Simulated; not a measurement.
# GePO (doublet): PBE, r2SCAN, PBE0, B3LYP, wB97M-V, B2PLYP, RPA-PBE over vertical spin and charge gaps, cc-pVTZ

How well do these functionals follow the top wave-function level for GePO (doublet) over vertical spin and charge gaps?

The runs use an electronic-structure code, Gaussian basis; cc-pVTZ, all electrons in the functionals, frozen cores in the correlation of double hybrids and RPA.

The runs, in order: PBE, r2SCAN, PBE0, B3LYP, wB97M-V, B2PLYP, RPA-PBE, at charge 0, doublet; charge 0, quartet; charge 1, singlet; charge 1, triplet.

8 further runs of the same task are left out: 3 for a known fault of the program, 5 set aside as unsound or not needed.

**1. The geometry**

The geometry is a PBE0/def2-TZVP stationary point (not a proven minimum). No spin-orbit coupling is included. The filled d shell of Ge may be among the frozen orbitals whatever the setting's name suggests; the logs give the count.

3 atoms, charge 0, spin multiplicity 2.

Atoms are counted from 1 here; the program's logs count them from 0.

Bond lengths: Ge1–O2 1.780 Å, O2–P3 1.598 Å. Angles: Ge1–O2–P3 180.0°.

No dispersion term is added; wB97M-V holds VV10 nonlocal correlation. B3LYP takes the VWN-RPA correlation.

The geometry shown and the zero of energy belong to the point charge 0, doublet. The yardstick, UCCSD(T), and other wave-function levels (R restricted, U unrestricted, valence and pair active spaces) come from earlier runs.

**2. PBE, charge 0, doublet**

The input, in.yaml:

```yaml
crystal:
  periodic: [false, false, false]
  atoms:
    - {symbol: Ge, position_ang: [0.000000, 0.000000, 1.719200]}
    - {symbol: O, position_ang: [0.000000, 0.000000, -0.060500]}
    - {symbol: P, position_ang: [0.000000, 0.000000, -1.658700]}
basis:
  gaussian: {orbitals: cc-pVTZ}
magnetization: {spin_polarized: true, initial_magnetization: 1}
hamiltonian: {xc: {name: PBE}}
output: {orbitals: {seedname: orbitals}}
```

Command:

```sh
> dft run in.yaml --threads 2 --pin off --events-out ev --progress --plain --max-ram 24576MiB --backend cuda --devices 0, --max-vram 18GiB
```

Output, shortened:

```text
Functional definition: PBE
  name "PBE"
  cite "Perdew, Burke & Ernzerhof, Phys. Rev. Lett. 77, 3865 (1996) doi:10.1103/PhysRevLett.77.3865"
  parent pbe
[...]
789 factors; their error is unknown
[...]
mean field -67839.70851762 eV, -2493.0633046164 hartree, gradient 2.9e-5 eV, S^2 1.215786; 10 other end points of the search recorded, 0 dependent functions left out
reference -67839.70854900 eV, -2493.0633057697 hartree; 28, 27 occupied and 79, 80 virtual orbitals, 789 factors
Total energy: -67839.70854900 eV, -2493.0633057697 hartree
```

Wall time 8 s (1 × H100 (card shared with other runs) with 2 threads of AMD EPYC 7R13, shared host); peak host memory 0.78 GiB.

From the report: ⟨S²⟩ of the determinant 1.216 (pure doublet: 0.75).

**3. PBE, charge 0, quartet**

in.yaml: that of step 2 with these lines changed.

```diff
@@ -8,3 +8,3 @@
   gaussian: {orbitals: cc-pVTZ}
-magnetization: {spin_polarized: true, initial_magnetization: 1}
+magnetization: {spin_polarized: true, initial_magnetization: 3}
 hamiltonian: {xc: {name: PBE}}
```

The command is unchanged.

Output, shortened:

```text
Functional definition: PBE
  name "PBE"
  cite "Perdew, Burke & Ernzerhof, Phys. Rev. Lett. 77, 3865 (1996) doi:10.1103/PhysRevLett.77.3865"
  parent pbe
[...]
789 factors; their error is unknown
[...]
mean field -67839.36688469 eV, -2493.0507498378 hartree, gradient 8.2e-5 eV, S^2 3.758212; 3 other end points of the search recorded, 0 dependent functions left out
reference -67839.36691760 eV, -2493.0507510473 hartree; 29, 26 occupied and 78, 81 virtual orbitals, 789 factors
Total energy: -67839.36691760 eV, -2493.0507510473 hartree
```

Wall time 6 s (1 × H100 (card shared with other runs) with 2 threads of AMD EPYC 7R13, shared host); peak host memory 0.77 GiB.

From the report: ⟨S²⟩ of the determinant 3.758 (pure quartet: 3.75).

From charge 0, doublet: +33.0 kJ/mol.

**4. PBE, charge 1, singlet**

in.yaml: that of step 3 with these lines changed.

```diff
@@ -8,3 +8,4 @@
   gaussian: {orbitals: cc-pVTZ}
-magnetization: {spin_polarized: true, initial_magnetization: 3}
+total_charge: 1
+magnetization: {spin_polarized: true, initial_magnetization: 0}
 hamiltonian: {xc: {name: PBE}}
```

Command:

```sh
> dft run in.yaml --threads 1 --pin off --events-out ev --progress --plain --max-ram 4096MiB --backend cpu
```

Output, shortened:

```text
Functional definition: PBE
  name "PBE"
  cite "Perdew, Burke & Ernzerhof, Phys. Rev. Lett. 77, 3865 (1996) doi:10.1103/PhysRevLett.77.3865"
  parent pbe
[...]
789 factors; their error is unknown
[...]
mean field -67832.76101398 eV, -2492.8079885670 hartree, gradient 1.1e-5 eV, S^2 1.010101; 11 other end points of the search recorded, 0 dependent functions left out
reference -67832.76104705 eV, -2492.8079897823 hartree; 27, 27 occupied and 80, 80 virtual orbitals, 789 factors
Total energy: -67832.76104705 eV, -2492.8079897823 hartree
```

It took 23 s on 1 thread of AMD EPYC 7R13, shared host; peak memory 0.25 GiB.

From the report: ⟨S²⟩ of the determinant 1.010 (pure singlet: 0.00). The determinant is far from a pure spin state, so its energy mixes those of several spin states (harmless only where they are near-degenerate, as at dissociation).

From charge 0, doublet: +670.3 kJ/mol.

**5. PBE, charge 1, triplet**

in.yaml: that of step 4 with these lines changed.

```diff
@@ -9,3 +9,3 @@
 total_charge: 1
-magnetization: {spin_polarized: true, initial_magnetization: 0}
+magnetization: {spin_polarized: true, initial_magnetization: 2}
 hamiltonian: {xc: {name: PBE}}
```

Command:

```sh
> dft run in.yaml --threads 2 --pin off --events-out ev --progress --plain --max-ram 24576MiB --backend cuda --devices 0, --max-vram 18GiB
```

Output, shortened:

```text
Functional definition: PBE
  name "PBE"
  cite "Perdew, Burke & Ernzerhof, Phys. Rev. Lett. 77, 3865 (1996) doi:10.1103/PhysRevLett.77.3865"
  parent pbe
[...]
789 factors; their error is unknown
[...]
mean field -67832.99774330 eV, -2492.8166882092 hartree, gradient 1.4e-5 eV, S^2 2.009759; 5 other end points of the search recorded, 0 dependent functions left out
reference -67832.99777804 eV, -2492.8166894857 hartree; 28, 26 occupied and 79, 81 virtual orbitals, 789 factors
Total energy: -67832.99777804 eV, -2492.8166894857 hartree
```

Run time: 4.6 s. Hardware: 1 × H100 (card shared with other runs) with 2 threads of AMD EPYC 7R13, shared host; peak host memory 0.78 GiB.

From the report: ⟨S²⟩ of the determinant 2.010 (pure triplet: 2.00).

From charge 0, doublet: +647.5 kJ/mol.

**6. r2SCAN, charge 0, doublet**

in.yaml: that of step 5 with these lines changed.

```diff
@@ -8,5 +8,3 @@
   gaussian: {orbitals: cc-pVTZ}
-total_charge: 1
-magnetization: {spin_polarized: true, initial_magnetization: 2}
-hamiltonian: {xc: {name: PBE}}
-output: {orbitals: {seedname: orbitals}}
+magnetization: {spin_polarized: true, initial_magnetization: 1}
+hamiltonian: {xc: {name: r2SCAN}}
```

Same command.

Output, shortened:

```text
Functional definition: r2SCAN
  name "r2SCAN"
  cite "Furness, Kaplan, Ning, Perdew & Sun, J. Phys. Chem. Lett. 11, 8208 (2020) doi:10.1021/acs.jpclett.0c02405"
  cite "Furness, Kaplan, Ning, Perdew & Sun, J. Phys. Chem. Lett. 11, 9248 (2020) doi:10.1021/acs.jpclett.0c03077"
  parent r2scan
[...]
789 factors; their error is unknown
[...]
mean field -67852.49694348 eV, -2493.5332705985 hartree, gradient 1.0e-5 eV, S^2 1.479304; 8 other end points of the search recorded, 0 dependent functions left out
reference -67852.49695526 eV, -2493.5332710316 hartree; 28, 27 occupied and 79, 80 virtual orbitals, 789 factors
Total energy: -67852.49695526 eV, -2493.5332710316 hartree
```

It took 8 s on 1 × H100 (card shared with other runs) with 2 threads of AMD EPYC 7R13, shared host; peak host memory 0.8 GiB.

From the report: ⟨S²⟩ of the determinant 1.479 (pure doublet: 0.75). The determinant is far from a pure spin state, so its energy mixes those of several spin states (harmless only where they are near-degenerate, as at dissociation).

**7. r2SCAN, charge 0, quartet**

in.yaml: that of step 6 with these lines changed.

```diff
@@ -8,3 +8,3 @@
   gaussian: {orbitals: cc-pVTZ}
-magnetization: {spin_polarized: true, initial_magnetization: 1}
+magnetization: {spin_polarized: true, initial_magnetization: 3}
 hamiltonian: {xc: {name: r2SCAN}}
```

The command is unchanged.

Output, shortened:

```text
Functional definition: r2SCAN
  name "r2SCAN"
  cite "Furness, Kaplan, Ning, Perdew & Sun, J. Phys. Chem. Lett. 11, 8208 (2020) doi:10.1021/acs.jpclett.0c02405"
  cite "Furness, Kaplan, Ning, Perdew & Sun, J. Phys. Chem. Lett. 11, 9248 (2020) doi:10.1021/acs.jpclett.0c03077"
  parent r2scan
[...]
789 factors; their error is unknown
[...]
mean field -67852.25894012 eV, -2493.5245241365 hartree, gradient 4.5e-5 eV, S^2 3.769858; 2 other end points of the search recorded, 0 dependent functions left out
reference -67852.25895193 eV, -2493.5245245705 hartree; 29, 26 occupied and 78, 81 virtual orbitals, 789 factors
Total energy: -67852.25895193 eV, -2493.5245245705 hartree
```

Run time: 4.2 s. Hardware: 1 × H100 (card shared with other runs) with 2 threads of AMD EPYC 7R13, shared host; peak host memory 0.8 GiB.

From the report: ⟨S²⟩ of the determinant 3.770 (pure quartet: 3.75).

From charge 0, doublet: +23.0 kJ/mol.

**8. r2SCAN, charge 1, singlet**

in.yaml: that of step 7 with these lines changed.

```diff
@@ -8,3 +8,5 @@
   gaussian: {orbitals: cc-pVTZ}
-magnetization: {spin_polarized: true, initial_magnetization: 3}
+total_charge: 1
+magnetization: {spin_polarized: true, initial_magnetization: 0}
 hamiltonian: {xc: {name: r2SCAN}}
+output: {forces: true}
```

Command:

```sh
> dft run in.yaml --threads 1 --pin off --events-out ev --progress --plain --max-ram 4096MiB --backend cpu
```

Output:

```text
Functional definition: r2SCAN
  name "r2SCAN"
  cite "Furness, Kaplan, Ning, Perdew & Sun, J. Phys. Chem. Lett. 11, 8208 (2020) doi:10.1021/acs.jpclett.0c02405"
  cite "Furness, Kaplan, Ning, Perdew & Sun, J. Phys. Chem. Lett. 11, 9248 (2020) doi:10.1021/acs.jpclett.0c03077"
  parent r2scan
  parameter k0 = 0.174
  parameter k1 = 0.065
  parameter a1 = 4.9479
  exchange = r2scan_x(k0 = k0, k1 = k1, a1 = a1)
  correlation = r2scan_c
789 factors; their error is unknown
mean field evaluation 1: about -67822.5164 eV, gradient 7.7e1 eV
mean field evaluation 2: about -67629.3676 eV, gradient 1.6e2 eV
mean field evaluation 4: about -67826.0227 eV, gradient 4.1e1 eV
mean field evaluation 8: about -67844.3259 eV, gradient 4.1e0 eV
mean field evaluation 16: about -67845.2382 eV, gradient 3.8e0 eV
mean field evaluation 32: about -67845.4339 eV, gradient 1.8e-1 eV
mean field evaluation 64: about -67844.4205 eV, gradient 2.3e0 eV
mean field evaluation 96: about -67844.4562 eV, gradient 1.8e-5 eV
mean field evaluation 128: about -67845.4092 eV, gradient 5.1e-1 eV
mean field evaluation 160: about -67845.1665 eV, gradient 4.4e0 eV
mean field -67845.41760209 eV, -2493.2731096010 hartree, gradient 1.4e-5 eV, S^2 1.024033; 11 other end points of the search recorded, 0 dependent functions left out
the calculation of the forces begins
reference -67845.41761517 eV, -2493.2731100816 hartree; 27, 27 occupied and 80, 80 virtual orbitals, 789 factors
Total energy: -67845.41761517 eV, -2493.2731100816 hartree
Atom 0 at     0.000000     0.000000     1.719200 Å, force    -0.000000    -0.000000    -0.685067 eV/Å
Atom 1 at     0.000000     0.000000    -0.060500 Å, force     0.000000     0.000000     0.720056 eV/Å
Atom 2 at     0.000000     0.000000    -1.658700 Å, force    -0.000000    -0.000000    -0.034989 eV/Å
Dipole moment:     0.000000     0.000000     0.064880 e Å
```

Run time: 45 s. Hardware: 1 thread of AMD EPYC 7R13, shared host; peak memory 0.28 GiB.

From the report: ⟨S²⟩ of the determinant 1.024 (pure singlet: 0.00). The determinant is far from a pure spin state, so its energy mixes those of several spin states (harmless only where they are near-degenerate, as at dissociation).

From charge 0, doublet: +683.1 kJ/mol.

**9. r2SCAN, charge 1, triplet**

in.yaml: that of step 8 with these lines changed.

```diff
@@ -9,3 +9,3 @@
 total_charge: 1
-magnetization: {spin_polarized: true, initial_magnetization: 0}
+magnetization: {spin_polarized: true, initial_magnetization: 2}
 hamiltonian: {xc: {name: r2SCAN}}
```

Command:

```sh
> dft run in.yaml --threads 2 --pin off --events-out ev --progress --plain --max-ram 24576MiB --backend cuda --devices 0, --max-vram 18GiB
```

Output:

```text
Functional definition: r2SCAN
  name "r2SCAN"
  cite "Furness, Kaplan, Ning, Perdew & Sun, J. Phys. Chem. Lett. 11, 8208 (2020) doi:10.1021/acs.jpclett.0c02405"
  cite "Furness, Kaplan, Ning, Perdew & Sun, J. Phys. Chem. Lett. 11, 9248 (2020) doi:10.1021/acs.jpclett.0c03077"
  parent r2scan
  parameter k0 = 0.174
  parameter k1 = 0.065
  parameter a1 = 4.9479
  exchange = r2scan_x(k0 = k0, k1 = k1, a1 = a1)
  correlation = r2scan_c
789 factors; their error is unknown
mean field evaluation 1: about -67824.3037 eV, gradient 7.7e1 eV
mean field evaluation 2: about -67630.4055 eV, gradient 1.6e2 eV
mean field evaluation 4: about -67828.9208 eV, gradient 4.0e1 eV
mean field evaluation 8: about -67845.6513 eV, gradient 9.3e-1 eV
mean field evaluation 16: about -67845.6459 eV, gradient 1.6e-3 eV
mean field evaluation 32: about -67843.7710 eV, gradient 2.1e-2 eV
mean field -67845.64587671 eV, -2493.2814985387 hartree, gradient 8.3e-5 eV, S^2 2.022337; 5 other end points of the search recorded, 0 dependent functions left out
the calculation of the forces begins
reference -67845.64588998 eV, -2493.2814990262 hartree; 28, 26 occupied and 79, 81 virtual orbitals, 789 factors
Total energy: -67845.64588998 eV, -2493.2814990262 hartree
Atom 0 at     0.000000     0.000000     1.719200 Å, force     0.000000    -0.000000    -0.844979 eV/Å
Atom 1 at     0.000000     0.000000    -0.060500 Å, force     0.000000     0.000000     1.069133 eV/Å
Atom 2 at     0.000000     0.000000    -1.658700 Å, force    -0.000000     0.000000    -0.224154 eV/Å
Dipole moment:     0.000000     0.000000     0.106697 e Å
```

Run time: 4.7 s. Hardware: 1 × H100 (card shared with other runs) with 2 threads of AMD EPYC 7R13, shared host; peak host memory 0.81 GiB.

From the report: ⟨S²⟩ of the determinant 2.022 (pure triplet: 2.00).

From charge 0, doublet: +661.0 kJ/mol.

**10. PBE0, charge 0, doublet**

in.yaml: that of step 9 with these lines changed.

```diff
@@ -8,5 +8,4 @@
   gaussian: {orbitals: cc-pVTZ}
-total_charge: 1
-magnetization: {spin_polarized: true, initial_magnetization: 2}
-hamiltonian: {xc: {name: r2SCAN}}
-output: {forces: true}
+magnetization: {spin_polarized: true, initial_magnetization: 1}
+hamiltonian: {xc: {name: PBE0}}
+output: {orbitals: {seedname: orbitals}}
```

Same command.

Output, shortened:

```text
Functional definition: PBE0
  name "PBE0"
  cite "Adamo & Barone, J. Chem. Phys. 110, 6158 (1999) doi:10.1063/1.478522"
  cite "Perdew, Burke & Ernzerhof, Phys. Rev. Lett. 77, 3865 (1996) doi:10.1103/PhysRevLett.77.3865"
  parent pbe
[...]
865 factors; their error is unknown
[...]
mean field -67841.56149838 eV, -2493.1314004034 hartree, gradient 1.1e-5 eV, S^2 1.565902; 6 other end points of the search recorded, 0 dependent functions left out
reference -67841.56152284 eV, -2493.1314013024 hartree; 28, 27 occupied and 79, 80 virtual orbitals, 865 factors
Total energy: -67841.56152284 eV, -2493.1314013024 hartree
```

Run time: 6 s. Hardware: 1 × H100 (card shared with other runs) with 2 threads of AMD EPYC 7R13, shared host; peak host memory 0.79 GiB.

From the report: ⟨S²⟩ of the determinant 1.566 (pure doublet: 0.75). The determinant is far from a pure spin state, so its energy mixes those of several spin states (harmless only where they are near-degenerate, as at dissociation).

**11. PBE0, charge 0, quartet**

in.yaml: that of step 10 with these lines changed.

```diff
@@ -8,3 +8,3 @@
   gaussian: {orbitals: cc-pVTZ}
-magnetization: {spin_polarized: true, initial_magnetization: 1}
+magnetization: {spin_polarized: true, initial_magnetization: 3}
 hamiltonian: {xc: {name: PBE0}}
```

Same command.

Output, shortened:

```text
Functional definition: PBE0
  name "PBE0"
  cite "Adamo & Barone, J. Chem. Phys. 110, 6158 (1999) doi:10.1063/1.478522"
  cite "Perdew, Burke & Ernzerhof, Phys. Rev. Lett. 77, 3865 (1996) doi:10.1103/PhysRevLett.77.3865"
  parent pbe
[...]
865 factors; their error is unknown
[...]
mean field -67841.37458787 eV, -2493.1245315689 hartree, gradient 5.2e-5 eV, S^2 3.763665; 1 other end points of the search recorded, 0 dependent functions left out
reference -67841.37461287 eV, -2493.1245324877 hartree; 29, 26 occupied and 78, 81 virtual orbitals, 865 factors
Total energy: -67841.37461287 eV, -2493.1245324877 hartree
```

It took 4.4 s on 1 × H100 (card shared with other runs) with 2 threads of AMD EPYC 7R13, shared host; peak host memory 0.78 GiB.

From the report: ⟨S²⟩ of the determinant 3.764 (pure quartet: 3.75).

From charge 0, doublet: +18.0 kJ/mol.

**12. PBE0, charge 1, singlet**

in.yaml: that of step 11 with these lines changed.

```diff
@@ -8,4 +8,5 @@
   gaussian: {orbitals: cc-pVTZ}
-magnetization: {spin_polarized: true, initial_magnetization: 3}
+total_charge: 1
+magnetization: {spin_polarized: true, initial_magnetization: 0}
 hamiltonian: {xc: {name: PBE0}}
-output: {orbitals: {seedname: orbitals}}
+output: {forces: true, orbitals: {seedname: orbitals}}
```

Command:

```sh
> dft run in.yaml --threads 1 --pin off --events-out ev --progress --plain --max-ram 4096MiB --backend cpu
```

Output, shortened:

```text
Functional definition: PBE0
  name "PBE0"
  cite "Adamo & Barone, J. Chem. Phys. 110, 6158 (1999) doi:10.1063/1.478522"
  cite "Perdew, Burke & Ernzerhof, Phys. Rev. Lett. 77, 3865 (1996) doi:10.1103/PhysRevLett.77.3865"
  parent pbe
[...]
865 factors; their error is unknown
[...]
mean field -67834.45615433 eV, -2492.8702838259 hartree, gradient 2.8e-6 eV, S^2 1.017294; 5 other end points of the search recorded, 0 dependent functions left out
[...]
reference -67834.45617893 eV, -2492.8702847298 hartree; 27, 27 occupied and 80, 80 virtual orbitals, 865 factors
Total energy: -67834.45617893 eV, -2492.8702847298 hartree
Atom 0 at     0.000000     0.000000     1.719200 Å, force    -0.000000    -0.000000    -1.080749 eV/Å
Atom 1 at     0.000000     0.000000    -0.060500 Å, force     0.000000    -0.000000     1.299672 eV/Å
Atom 2 at     0.000000     0.000000    -1.658700 Å, force    -0.000000     0.000000    -0.218923 eV/Å
Dipole moment:     0.000000     0.000000     0.224135 e Å
```

It took 16 s on 1 thread of AMD EPYC 7R13, shared host; peak memory 0.31 GiB.

From the report: ⟨S²⟩ of the determinant 1.017 (pure singlet: 0.00). The determinant is far from a pure spin state, so its energy mixes those of several spin states (harmless only where they are near-degenerate, as at dissociation).

From charge 0, doublet: +685.6 kJ/mol.

(Continued in part 2 of 3.)
